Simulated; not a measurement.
# C6H5NO2: shape, modes and thermochemistry

Aim: relax C6H5NO2 from a cheap starting geometry, check the end point by its vibrations and derive ideal-gas thermochemistry, and look at its orbitals and charge.

Method: RKS PBE0-D4/def2-TZVP; program: unnamed code, Gaussian basis.

Plan: relaxation at PBE0-D4/def2-TZVP; harmonic vibrations at the same level; a single point in def2-TZVPP for the fields.

## 1. The system as given

SMILES `O=[N+]([O-])c1ccccc1`, 14 atoms, charge 0, spin multiplicity 1.

Atoms are counted from 1 here; the program's logs count them from 0.

Bond lengths: O1–N2 1.213 Å, N2–O3 1.212 Å, N2–C4 1.443 Å, C4–C5 1.389 Å, C4–C9 1.389 Å, C5–C6 1.382 Å, C5–H10 1.079 Å, C6–C7 1.387 Å, C6–H11 1.079 Å, C7–C8 1.387 Å, C7–H12 1.080 Å, C8–C9 1.382 Å, C8–H13 1.079 Å, C9–H14 1.079 Å. Angles: O1–N2–O3 124.7°, O1–N2–C4 117.7°, O3–N2–C4 117.7°, N2–C4–C5 119.4°, N2–C4–C9 119.3°, C5–C4–C9 121.3°, C4–C5–C6 119.1°, C4–C5–H10 119.2°, C6–C5–H10 121.7°, C5–C6–C7 120.0°, C5–C6–H11 119.8°, C7–C6–H11 120.2°, C6–C7–C8 120.5°, C6–C7–H12 119.8°, C8–C7–H12 119.7°, C7–C8–C9 120.0°, C7–C8–H13 120.1°, C9–C8–H13 119.8° and more.

The start is a GFN2-xTB geometry.

## 2. Optimising with PBE0-D4/def2-TZVP

File in.yaml:

```yaml
crystal:
  periodic: [false, false, false]
  atoms:
    - {symbol: O, position_ang: [2.688610, -1.321970, -0.631850]}
    - {symbol: N, position_ang: [1.786310, -1.445730, 0.168650]}
    - {symbol: O, position_ang: [1.755920, -2.276990, 1.050820]}
    - {symbol: C, position_ang: [0.668470, -0.539290, 0.063210]}
    - {symbol: C, position_ang: [0.682640, 0.449980, -0.911950]}
    - {symbol: C, position_ang: [-0.391880, 1.313890, -1.007340]}
    - {symbol: C, position_ang: [-1.465320, 1.185370, -0.138380]}
    - {symbol: C, position_ang: [-1.470990, 0.193740, 0.831680]}
    - {symbol: C, position_ang: [-0.402100, -0.675680, 0.938410]}
    - {symbol: H, position_ang: [1.531880, 0.525010, -1.573770]}
    - {symbol: H, position_ang: [-0.393350, 2.087140, -1.759890]}
    - {symbol: H, position_ang: [-2.302800, 1.862020, -0.217470]}
    - {symbol: H, position_ang: [-2.309120, 0.098690, 1.504470]}
    - {symbol: H, position_ang: [-0.378270, -1.456170, 1.683420]}
basis:
  gaussian: {orbitals: def2-TZVP}
hamiltonian: {xc: pbe0, dispersion: d4}
relax: {f_tol: 0.005, max_steps: 150}
```

The run is started by

```
dft run in.yaml --threads 2 --pin off --events-out ev --progress --plain --max-ram 32768MiB --backend cuda --devices 0, --max-vram 18GiB
```

After this run come: Vibrations by finite differences; Fields at the relaxed geometry.

**Question.** What will the summary of the whole plan be? Wanted: point group; shift from the start; total energy; dispersion term; dipole moment; lowest, highest wavenumber; zero-point energy; HOMO, LUMO.

The runs gave:

| quantity | value |
| --- | --- |
| point group | C2v |
| steps | 5 |
| shift from the start (rms) | 0.012 Å |
| total energy | -11876.2352 eV |
| dispersion term | -336 meV |
| dipole moment | 4.55 D |
| lowest, highest wavenumber | 54, 3245 cm⁻¹ |
| zero-point energy | 272.7 kJ/mol |
| entropy at 298.15 K | 343.3 J/(mol K) |
| HOMO, LUMO | -8.13, -2.47 eV |

What this shows: The relaxed geometry lies 0.012 Å (rms) from the start; the bond that changed most is N2–C4, from 1.443 to 1.467 Å. No mode is imaginary: a true minimum at this level. The stiffest mode, 3245 cm⁻¹, is a C–H stretch, and 2 modes under 200 cm⁻¹ make the vibrational entropy uncertain. Harmonic hybrid wavenumbers usually lie a few per cent above measured fundamentals. The largest Mulliken charge, +0.46 e, sits on N2. The HOMO lies mostly on 4 C atoms about 21 % each and the LUMO on N2 23 %; O1, O3 about 19 % each.

**Sources of the measured values.**

From “Determination of the Lewis acidity of amide–AlCl3 based ionic liquid analogues by combined in situ IR titration and NMR methods”, 2018, pmc:9079758, for a solution of C6H5NO2 at 300 K: vibrational band 1346 cm⁻¹; vibrational band 1520 cm⁻¹; vibrational band 1537 cm⁻¹.

Wall times with 14 atoms in the input: PBE0-D4/def2-TZVPP single point, 8 s; PBE0-D4/def2-TZVP relaxation, 23 s; PBE0-D4/def2-TZVP vibrational analysis, 3.4 min. They ran on one NVIDIA H100 GPU, with 2 threads of AMD EPYC 7R13. Each time covers all that its run computed. The hosts and some GPUs were shared, and the program was a development build.
